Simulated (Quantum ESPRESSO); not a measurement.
# CdPd (P4/mmm) in Quantum ESPRESSO: reference runs

How does CdPd come out in PBE? The cell is run as given and disturbed.

Program: Quantum ESPRESSO 7.5. These are calculated values, not measurements. Logs are shortened: lines on timing, memory, paths and dates and some standing lists are left out, and cuts for length are marked.

### Step 1. The structure

The structure is tetragonal, space group P4/mmm (No. 123). Conventional cell: a = 3.028 Å, b = 3.028 Å, c = 3.631 Å, α = 90.00°, β = 90.00°, γ = 90.00°. Cd (site symmetry 4/mmm) is surrounded by 8 Pd at 2.81 Å and 4 Cd at 3.03 Å. Around Pd (site symmetry 4/mmm) lie 8 Cd at 2.81 Å and 4 Pd at 3.03 Å.

### Step 2. Single point, PBE

pw.in

```
&CONTROL
  calculation = 'scf'
  prefix = 'pwscf'
  outdir = './tmp'
  pseudo_dir = './pseudo'
  tprnfor = .true.
  tstress = .true.
  disk_io = 'nowf'
/
&SYSTEM
  ibrav = 0
  nat = 2
  ntyp = 2
  ecutwfc = 60
  ecutrho = 480
  nbnd = 22
  occupations = 'smearing'
  smearing = 'fd'
  degauss = 0.00367493
/
&ELECTRONS
  conv_thr = 4d-10
  electron_maxstep = 120
  mixing_beta = 0.5
/
ATOMIC_SPECIES
Cd   112.4140 Cd.pbe-dn-rrkjus_psl.0.3.1.UPF
Pd   106.4200 Pd_ONCV_PBE-1.0.oncvpsp.upf
CELL_PARAMETERS angstrom
   3.0276000000    0.0000000000    0.0000000000
   0.0000000000    3.0276000000    0.0000000000
   0.0000000000    0.0000000000    3.6310000000
ATOMIC_POSITIONS crystal
Cd     0.0000000000    0.0000000000    0.0000000000
Pd     0.5000000000    0.5000000000    0.5000000000
K_POINTS automatic
9 9 7 0 0 0
```

Potentials or basis: SSSP 1.3 efficiency PBE.

Started as:

```console
$ OMP_NUM_THREADS=1 pw.x -in pw.in > pw.out
```

pw.out:

```text
This program is part of the open-source Quantum ESPRESSO suite
     for quantum simulation of materials; please cite
         "P. Giannozzi et al., J. Phys.:Condens. Matter 21 395502 (2009);
         "P. Giannozzi et al., J. Phys.:Condens. Matter 29 465901 (2017);
         "P. Giannozzi et al., J. Chem. Phys. 152 154105 (2020);
     in publications or presentations arising from this work. More details at

     file Cd.pbe-dn-rrkjus_psl.0.3.1.UPF: wavefunction(s)  4D renormalized
     Message from routine setup:
     using ibrav=0 with symmetry is DISCOURAGED, use correct ibrav instead

     G-vector sticks info
     --------------------
     sticks:   dense  smooth     PW     G-vecs:    dense   smooth      PW
     Sum        1245     621    185                39883    14045    2347

     Using Slab Decomposition

     bravais-lattice index     =            0
     lattice parameter (alat)  =       5.7213  a.u.
     unit-cell volume          =     224.6052 (a.u.)^3
     number of atoms/cell      =            2
     number of atomic types    =            2
     number of electrons       =        30.00
     number of Kohn-Sham states=           22
     kinetic-energy cutoff     =      60.0000  Ry
     charge density cutoff     =     480.0000  Ry
     scf convergence threshold =      4.0E-10
     mixing beta               =       0.5000
     number of iterations used =            8  plain     mixing
     Exchange-correlation= PBE
                           (   1   4   3   4   0   0   0)

     celldm(1)=   5.721335  celldm(2)=   0.000000  celldm(3)=   0.000000
     celldm(4)=   0.000000  celldm(5)=   0.000000  celldm(6)=   0.000000

     crystal axes: (cart. coord. in units of alat)
               a(1) = (   1.000000   0.000000   0.000000 )
               a(2) = (   0.000000   1.000000   0.000000 )
               a(3) = (   0.000000   0.000000   1.199300 )

     reciprocal axes: (cart. coord. in units 2 pi/alat)
               b(1) = (  1.000000  0.000000  0.000000 )
               b(2) = (  0.000000  1.000000  0.000000 )
               b(3) = (  0.000000  0.000000  0.833820 )

     PseudoPot. # 1 for Cd read from file:
     Cd.pbe-dn-rrkjus_psl.0.3.1.UPF
     Pseudo is Ultrasoft + core correction, Zval = 12.0
     Generated using "atomic" code by A. Dal Corso  v.5.0.99 svn rev. 10869
     Using radial grid of 1239 points,  6 beta functions with:
                l(1) =   0
                l(2) =   0
                l(3) =   1
                l(4) =   1
                l(5) =   2
                l(6) =   2
     Q(r) pseudized with 0 coefficients

     PseudoPot. # 2 for Pd read from file:
     Pd_ONCV_PBE-1.0.oncvpsp.upf
     Pseudo is Norm-conserving, Zval = 18.0
     Generated using ONCVPSP code by D. R. Hamann
     Using radial grid of 1410 points,  6 beta functions with:
                l(1) =   0
                l(2) =   0
                l(3) =   1
                l(4) =   1
                l(5) =   2
                l(6) =   2

     atomic species   valence    mass     pseudopotential
     Cd               12.00   112.41400     Cd( 1.00)
     Pd               18.00   106.42000     Pd( 1.00)

     16 Sym. Ops., with inversion, found

   Cartesian axes

     site n.     atom                  positions (alat units)
         1        Cd     tau(   1) = (   0.0000000   0.0000000   0.0000000  )
         2        Pd     tau(   2) = (   0.5000000   0.5000000   0.5996499  )

     number of k points=    60  Fermi-Dirac smearing, width (Ry)=  0.0037
                       cart. coord. in units 2pi/alat
        k(    1) = (   0.0000000   0.0000000   0.0000000), wk =   0.0035273
        k(    2) = (   0.0000000   0.0000000   0.1191171), wk =   0.0070547
        k(    3) = (   0.0000000   0.0000000   0.2382343), wk =   0.0070547
        k(    4) = (   0.0000000   0.0000000   0.3573514), wk =   0.0070547
        k(    5) = (   0.0000000   0.1111111   0.0000000), wk =   0.0141093
        k(    6) = (   0.0000000   0.1111111   0.1191171), wk =   0.0282187
[... 52 lines left out ...]
        k(   59) = (   0.4444444   0.4444444   0.2382343), wk =   0.0282187
        k(   60) = (   0.4444444   0.4444444   0.3573514), wk =   0.0282187

     Dense  grid:    39883 G-vectors     FFT dimensions: (  40,  40,  48)

     Smooth grid:    14045 G-vectors     FFT dimensions: (  30,  30,  36)

     Initial potential from superposition of free atoms

     starting charge      29.9948, renormalised to      30.0000
     Starting wfcs are   19 randomized atomic wfcs +    3 random wfcs

     Self-consistent Calculation

     iteration #  1     ecut=    60.00 Ry     beta= 0.50
     Davidson diagonalization with overlap
     ethr =  1.00E-02,  avg # of iterations =  4.6

     Threshold (ethr) on eigenvalues was too large:
     Diagonalizing with lowered threshold

     Davidson diagonalization with overlap
     ethr =  6.41E-04,  avg # of iterations =  1.3

     total energy              =    -375.43512466 Ry
     estimated scf accuracy    <       0.18843907 Ry

     iteration #  2     ecut=    60.00 Ry     beta= 0.50
     Davidson diagonalization with overlap
     ethr =  6.28E-04,  avg # of iterations =  2.1

     total energy              =    -375.47633307 Ry
     estimated scf accuracy    <       0.19165186 Ry

     iteration #  3     ecut=    60.00 Ry     beta= 0.50
     Davidson diagonalization with overlap
     ethr =  6.28E-04,  avg # of iterations =  1.9

     total energy              =    -375.51173661 Ry
     estimated scf accuracy    <       0.00235335 Ry
[... 33 lines left out ...]
     total energy              =    -375.51234510 Ry
     estimated scf accuracy    <          6.6E-09 Ry

     iteration #  9     ecut=    60.00 Ry     beta= 0.50
     Davidson diagonalization with overlap
     ethr =  2.19E-11,  avg # of iterations =  4.1

     total energy              =    -375.51234510 Ry
     estimated scf accuracy    <          2.1E-09 Ry

     iteration # 10     ecut=    60.00 Ry     beta= 0.50
     Davidson diagonalization with overlap
     ethr =  6.90E-12,  avg # of iterations =  1.6

     End of self-consistent calculation

          k = 0.0000 0.0000 0.0000 (  1725 PWs)   bands (ev):

   -68.0015 -33.7480 -33.6872 -33.6872   6.9832   7.1430   7.7338   8.0422
     8.0422   8.2886  12.8032  13.2012  14.6066  14.6066  14.8670  19.4842
    24.5502  24.5502  25.6581  31.0636  31.2661  32.5984

          k = 0.0000 0.0000 0.1191 (  1729 PWs)   bands (ev):

   -68.0015 -33.7497 -33.6872 -33.6872   7.0091   7.2020   8.0240   8.0487
     8.0487   8.2976  12.7540  13.1364  14.4671  14.4671  14.8473  18.0941
    25.0674  25.0674  27.4692  30.8342  31.2124  32.7072

          k = 0.0000 0.0000 0.2382 (  1745 PWs)   bands (ev):

   -68.0014 -33.7536 -33.6871 -33.6871   7.0688   7.3375   8.0639   8.0639
     8.3181   8.8745  12.6423  12.8089  14.1755  14.1755  14.8030  15.9569
    26.4767  26.4767  30.4296  30.4366  31.7275  32.8565
[... 331 lines left out ...]
          k = 0.4444 0.4444 0.2382 (  1764 PWs)   bands (ev):

   -67.9921 -33.7546 -33.7545 -33.7399   7.1489   7.4904   7.4905   8.1200
     8.6638  12.0912  12.6971  12.8372  14.4288  15.3170  18.0966  19.1822
    21.0218  22.6647  23.6230  25.2992  25.3326  27.1263

          k = 0.4444 0.4444 0.3574 (  1753 PWs)   bands (ev):

   -67.9920 -33.7545 -33.7544 -33.7427   7.2425   7.5106   7.5271   8.3731
     8.6617  12.0509  12.2478  12.3937  14.6499  15.3370  19.5283  20.7660
    21.1400  21.7304  23.2440  23.5744  24.2167  25.5648

     the Fermi energy is    16.4071 ev

!    total energy              =    -375.51234510 Ry
     estimated scf accuracy    <          6.1E-11 Ry
     smearing contrib. (-TS)   =      -0.00028344 Ry
     internal energy E=F+TS    =    -375.51206166 Ry

     The total energy is F=E-TS. E is the sum of the following terms:
     one-electron contribution =    -113.41535095 Ry
     hartree contribution      =      80.96299192 Ry
     xc contribution           =     -67.85510091 Ry
     ewald contribution        =    -275.20460171 Ry

     convergence has been achieved in  10 iterations

     Forces acting on atoms (cartesian axes, Ry/au):

     atom    1 type  1   force =     0.00000000    0.00000000    0.00000000
     atom    2 type  2   force =     0.00000000    0.00000000    0.00000000

     Total force =     0.000000     Total SCF correction =     0.000000

     Computing stress (Cartesian axis) and pressure

          total   stress  (Ry/bohr**3)                   (kbar)     P=       63.10
   0.00040086   0.00000000   0.00000000           58.97        0.00        0.00
   0.00000000   0.00040086   0.00000000            0.00       58.97        0.00
   0.00000000   0.00000000   0.00048518            0.00        0.00       71.37

=------------------------------------------------------------------------------=
   JOB DONE.
=------------------------------------------------------------------------------=
```

Wall time 34 s (1 thread of Intel Xeon Platinum 8488C (Sapphire Rapids), shared host); peak memory 0.21 GiB.

What came out:

* Free energy: -5109.1057 eV
* Pressure: 6.3 GPa
* Band gap on the k mesh: none (metal or under the smearing width)

### Step 3. Single point, PBE (atoms moved at random, drawn with an rms of 0.05 Å)

pw.in: that of step 2 with these lines changed.

```diff
@@ -33,4 +33,4 @@
 ATOMIC_POSITIONS crystal
-Cd     0.0000000000    0.0000000000    0.0000000000
-Pd     0.5000000000    0.5000000000    0.5000000000
+Cd    -0.0029350000   -0.0023560000    0.0006870000
+Pd     0.4920120000    0.5036680000    0.4854160000
 K_POINTS automatic
```

Potentials or basis: SSSP 1.3 efficiency PBE.

Started as:

```console
$ OMP_NUM_THREADS=1 pw.x -in pw.in > pw.out
```

pw.out:

```text
This program is part of the open-source Quantum ESPRESSO suite
     for quantum simulation of materials; please cite
         "P. Giannozzi et al., J. Phys.:Condens. Matter 21 395502 (2009);
         "P. Giannozzi et al., J. Phys.:Condens. Matter 29 465901 (2017);
         "P. Giannozzi et al., J. Chem. Phys. 152 154105 (2020);
     in publications or presentations arising from this work. More details at

     file Cd.pbe-dn-rrkjus_psl.0.3.1.UPF: wavefunction(s)  4D renormalized

     G-vector sticks info
     --------------------
     sticks:   dense  smooth     PW     G-vecs:    dense   smooth      PW
     Sum        1245     621    185                39883    14045    2347

     Using Slab Decomposition

     bravais-lattice index     =            0
     lattice parameter (alat)  =       5.7213  a.u.
     unit-cell volume          =     224.6052 (a.u.)^3
     number of atoms/cell      =            2
     number of atomic types    =            2
     number of electrons       =        30.00
     number of Kohn-Sham states=           22
     kinetic-energy cutoff     =      60.0000  Ry
     charge density cutoff     =     480.0000  Ry
     scf convergence threshold =      4.0E-10
     mixing beta               =       0.5000
     number of iterations used =            8  plain     mixing
     Exchange-correlation= PBE
                           (   1   4   3   4   0   0   0)

     celldm(1)=   5.721335  celldm(2)=   0.000000  celldm(3)=   0.000000
     celldm(4)=   0.000000  celldm(5)=   0.000000  celldm(6)=   0.000000

     crystal axes: (cart. coord. in units of alat)
               a(1) = (   1.000000   0.000000   0.000000 )
[... 44 lines left out ...]

     number of k points=   284  Fermi-Dirac smearing, width (Ry)=  0.0037

     Number of k-points >= 100: set verbosity='high' to print them.

     Dense  grid:    39883 G-vectors     FFT dimensions: (  40,  40,  48)

     Smooth grid:    14045 G-vectors     FFT dimensions: (  30,  30,  36)

     Initial potential from superposition of free atoms

     starting charge      29.9948, renormalised to      30.0000
     Starting wfcs are   19 randomized atomic wfcs +    3 random wfcs

     Self-consistent Calculation

     iteration #  1     ecut=    60.00 Ry     beta= 0.50
     Davidson diagonalization with overlap
     ethr =  1.00E-02,  avg # of iterations =  4.5

     Threshold (ethr) on eigenvalues was too large:
     Diagonalizing with lowered threshold

     Davidson diagonalization with overlap
     ethr =  6.44E-04,  avg # of iterations =  1.2

     total energy              =    -375.43391554 Ry
     estimated scf accuracy    <       0.18926339 Ry
[... 57 lines left out ...]
     iteration # 10     ecut=    60.00 Ry     beta= 0.50
     Davidson diagonalization with overlap
     ethr =  5.88E-12,  avg # of iterations =  2.2

     End of self-consistent calculation

     Number of k-points >= 100: set verbosity='high' to print the bands.

     the Fermi energy is    16.4099 ev

!    total energy              =    -375.51140702 Ry
     estimated scf accuracy    <          2.1E-11 Ry
     smearing contrib. (-TS)   =      -0.00028456 Ry
     internal energy E=F+TS    =    -375.51112245 Ry

     The total energy is F=E-TS. E is the sum of the following terms:
     one-electron contribution =    -113.55844056 Ry
     hartree contribution      =      81.03444696 Ry
     xc contribution           =     -67.85672029 Ry
     ewald contribution        =    -275.13040856 Ry

     convergence has been achieved in  10 iterations

     Forces acting on atoms (cartesian axes, Ry/au):

     atom    1 type  1   force =    -0.00296204    0.00353010   -0.01596648
     atom    2 type  2   force =     0.00296204   -0.00353010    0.01596648

     Total force =     0.023502     Total SCF correction =     0.000005

     Computing stress (Cartesian axis) and pressure

          total   stress  (Ry/bohr**3)                   (kbar)     P=       65.63
   0.00042026  -0.00000144   0.00000704           61.82       -0.21        1.03
  -0.00000144   0.00041994  -0.00000838           -0.21       61.78       -1.23
   0.00000704  -0.00000838   0.00049825            1.03       -1.23       73.30

=------------------------------------------------------------------------------=
   JOB DONE.
=------------------------------------------------------------------------------=
```

Run time: 2.1 min. Hardware: 1 thread of Intel Xeon Platinum 8488C (Sapphire Rapids), shared host; peak memory 0.34 GiB.

Results:

```
Free energy            : -5109.0930 eV
Pressure               : 6.6 GPa
Largest force          : 0.427 eV/Å
Band gap on the k mesh : none (metal or under the smearing width)
```

Forces on the atoms (eV/Å):
```
Cd  -0.076  0.091 -0.411
Pd   0.076 -0.091  0.411
```

Stress tensor (GPa, compression positive):
```
 6.18 -0.02  0.10
-0.02  6.18 -0.12
 0.10 -0.12  7.33
```

Levels at points of the mesh, in eV from the Fermi level:
| k point | band 12 | band 13 | band 14 | band 15 | band 16 | band 17 | band 18 | band 19 |
| --- | --- | --- | --- | --- | --- | --- | --- | --- |
| (0.00, 0.00, 0.00) | -3.21 | -1.81 | -1.81 | -1.55 | 3.09 | 8.14 | 8.14 | 9.23 |
